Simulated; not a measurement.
## Molecular dynamics of HCl

The input (input.yaml):

```yaml
accuracy: low
crystal:
  lattice:
    - [5.88325, -5.10353, 0.0]
    - [5.88325, 5.10353, 0.0]
    - [0.0, 0.0, 10.85346]
  atoms:
    - { symbol: H, position: [0.34993582, 0.04124721, 0.06408431] }
    - { symbol: H, position: [-0.02219313, 0.29378827, 0.28820992] }
    - { symbol: Cl, position: [0.37796624, 0.12353938, -0.02825527] }
    - { symbol: Cl, position: [0.15809191, 0.26303982, 0.28042594] }
    - { symbol: H, position: [0.58263078, 0.02194759, 0.59876545] }
    - { symbol: H, position: [0.03392295, 0.40064524, 0.87708995] }
    - { symbol: Cl, position: [0.48825595, 0.08337583, 0.50212341] }
    - { symbol: Cl, position: [0.09039468, 0.34355455, 0.77005731] }
    - { symbol: H, position: [0.45446651, 0.45640801, 0.00837115] }
    - { symbol: H, position: [0.18786912, 0.89726107, 0.35593273] }
    - { symbol: Cl, position: [0.29838929, 0.51842327, -0.02463518] }
    - { symbol: Cl, position: [0.0485251, 0.87226944, 0.30815977] }
    - { symbol: H, position: [0.54837549, 0.7228605, 0.45448605] }
    - { symbol: H, position: [0.01308855, 1.00124352, 0.80734804] }
    - { symbol: Cl, position: [0.40728758, 0.62896346, 0.42394473] }
    - { symbol: Cl, position: [0.079282, 0.87503114, 0.72700655] }
    - { symbol: H, position: [1.07385824, 0.10987788, 0.055416] }
    - { symbol: H, position: [0.56457674, 0.44197706, 0.34695794] }
    - { symbol: Cl, position: [0.94750344, 0.2173332, 0.00749743] }
    - { symbol: Cl, position: [0.68013056, 0.38097688, 0.25513322] }
    - { symbol: H, position: [0.98864025, 0.04506991, 0.5867545] }
    - { symbol: H, position: [0.41008035, 0.39084369, 0.73808514] }
    - { symbol: Cl, position: [0.90452749, 0.19298246, 0.53850461] }
    - { symbol: Cl, position: [0.56655329, 0.32339148, 0.72298349] }
    - { symbol: H, position: [1.04362804, 0.6894702, 0.10859248] }
    - { symbol: H, position: [0.63128065, 1.01563718, 0.34939829] }
    - { symbol: Cl, position: [0.90752358, 0.67226403, 0.04285222] }
    - { symbol: Cl, position: [0.6671899, 0.9131935, 0.25055168] }
    - { symbol: H, position: [0.79978472, 0.61466534, 0.56983898] }
    - { symbol: H, position: [0.50486062, 1.00394813, 0.82461701] }
    - { symbol: Cl, position: [0.805881, 0.70412985, 0.47885246] }
    - { symbol: Cl, position: [0.56781184, 0.88335496, 0.75406874] }
basis:
  ecutwfc: 420.0
kpoints:
  mp_grid: { grid: [1, 1, 1] }
hamiltonian:
  xc: pbesol
scf:
  occupations: { method: fermi_dirac, width: 0.05 }
  lower_state_search: "off"
md:
  timestep: 0.5
  n_steps: 390
  ensemble: nve
  temperature: 910.0
  initial_velocities: maxwell_boltzmann
  seed: 740590
```

Launched with:

```bash
$ dft run input.yaml --threads 1 --pin off --max-ram 3072MiB --backend cpu --events-out ev --progress --plain --runs-dir out
```

It goes on from the last frame of an earlier run, with new velocities.

Output, in part (step lines):

```
md step     0: t =     0.00 fs  T =   910.0 K  F+E_penalty+E_count = -17235.24255686 eV  E_kin = 3.646425 eV  conserved = -17231.59613229 eV  (8 SCF iters)
md step     1: t =     0.50 fs  T =   922.7 K  F+E_penalty+E_count = -17235.29469877 eV  E_kin = 3.697470 eV  conserved = -17231.59722848 eV  (7 SCF iters)
md step     2: t =     1.00 fs  T =   932.4 K  F+E_penalty+E_count = -17235.33406951 eV  E_kin = 3.736175 eV  conserved = -17231.59789456 eV  (7 SCF iters)
md step     3: t =     1.50 fs  T =   935.6 K  F+E_penalty+E_count = -17235.34722121 eV  E_kin = 3.749092 eV  conserved = -17231.59812961 eV  (7 SCF iters)
md step     4: t =     2.00 fs  T =   930.8 K  F+E_penalty+E_count = -17235.32765506 eV  E_kin = 3.729746 eV  conserved = -17231.59790869 eV  (7 SCF iters)
md step     5: t =     2.50 fs  T =   918.2 K  F+E_penalty+E_count = -17235.27637595 eV  E_kin = 3.679133 eV  conserved = -17231.59724297 eV  (4 SCF iters)
md step     6: t =     3.00 fs  T =   899.8 K  F+E_penalty+E_count = -17235.20175405 eV  E_kin = 3.605497 eV  conserved = -17231.59625728 eV  (4 SCF iters)
md step     7: t =     3.50 fs  T =   879.1 K  F+E_penalty+E_count = -17235.11770085 eV  E_kin = 3.522562 eV  conserved = -17231.59513868 eV  (3 SCF iters)
[... lines left out ...]
```

The steps, from the saved trajectory:

| time (fs) | T (K) | potential energy less start (eV) | conserved less start (meV/atom) |
| --- | --- | --- | --- |
| 0.0 | 910 | 0.000 | 0.00 |
| 6.5 | 905 | 0.022 | 0.07 |
| 13.0 | 933 | -0.094 | -0.12 |
| 19.5 | 856 | 0.216 | 0.01 |
| 26.0 | 931 | -0.087 | -0.13 |
| 32.5 | 870 | 0.158 | -0.04 |
| 39.0 | 879 | 0.123 | -0.03 |
| 45.5 | 880 | 0.121 | -0.02 |
| 52.0 | 944 | -0.136 | 0.02 |
| 58.5 | 964 | -0.217 | 0.03 |
| 65.0 | 1009 | -0.396 | -0.02 |
| 71.5 | 974 | -0.256 | 0.00 |
| 78.0 | 1004 | -0.375 | -0.02 |
| 84.5 | 1033 | -0.493 | -0.04 |
| 91.0 | 1085 | -0.704 | -0.08 |
| 97.5 | 981 | -0.284 | -0.04 |
| 104.0 | 955 | -0.181 | -0.04 |
| 110.5 | 911 | -0.006 | -0.03 |
| 117.0 | 846 | 0.256 | 0.04 |
| 123.5 | 833 | 0.309 | 0.00 |
| 130.0 | 749 | 0.647 | 0.09 |
| 136.5 | 749 | 0.644 | 0.00 |
| 143.0 | 700 | 0.846 | 0.12 |
| 149.5 | 714 | 0.787 | 0.01 |
| 156.0 | 667 | 0.979 | 0.13 |
| 162.5 | 730 | 0.721 | -0.01 |
| 169.0 | 743 | 0.670 | 0.09 |
| 175.5 | 868 | 0.165 | -0.07 |
| 182.0 | 906 | 0.017 | -0.01 |
| 188.5 | 1000 | -0.364 | -0.12 |
| 195.0 | 972 | -0.251 | -0.05 |

The run went to its last step. The conserved energy stayed within 0.21 meV per atom of its start (net change -0.047 meV per atom), so the integration is sound. A run of 0.2 ps of so small a system gives no equilibrium averages. Limits of this set-up: coarse k mesh, low accuracy level.

Mean squared displacements from the first frame to the last, about the centre of mass: H 3.66 Å², Cl 1.27 Å².

Last frame:

```xyz
32
Lattice="5.8833 -5.1035 0.0000 5.8833 5.1035 0.0000 0.0000 0.0000 10.8535" Properties=species:S:1:pos:R:3
H 0.884 -1.557 -0.155
H 3.029 2.795 3.120
Cl 1.998 -1.097 0.365
Cl 3.551 1.541 2.958
H 4.250 -2.047 6.110
H 4.188 1.686 8.071
Cl 3.214 -2.081 5.313
Cl 3.274 0.888 8.685
H 5.324 1.644 0.457
H 6.039 4.772 2.141
Cl 6.404 0.994 0.258
Cl 5.255 3.693 2.229
H 6.746 0.396 5.760
H 7.223 4.483 7.720
Cl 6.106 1.340 5.266
Cl 5.965 4.468 8.040
H 5.774 -1.989 -0.745
H 5.632 -0.137 3.799
Cl 5.305 -2.803 0.195
Cl 5.883 -1.581 3.455
H 6.175 -3.802 5.822
H 6.656 -1.744 7.659
Cl 7.054 -4.090 4.915
Cl 5.714 -0.918 7.553
H 8.148 -3.027 -0.612
H 9.398 0.703 3.201
Cl 8.232 -1.720 -0.656
Cl 8.687 1.040 2.190
H 7.968 -2.060 5.450
H 9.782 1.687 9.323
Cl 8.596 -1.173 6.196
Cl 8.807 1.447 8.523
```

Time of the run: 12 min on 1 thread of Intel(R) Xeon(R) Platinum 8488C (Sapphire Rapids), on a shared host, peak memory 0.61 GiB.
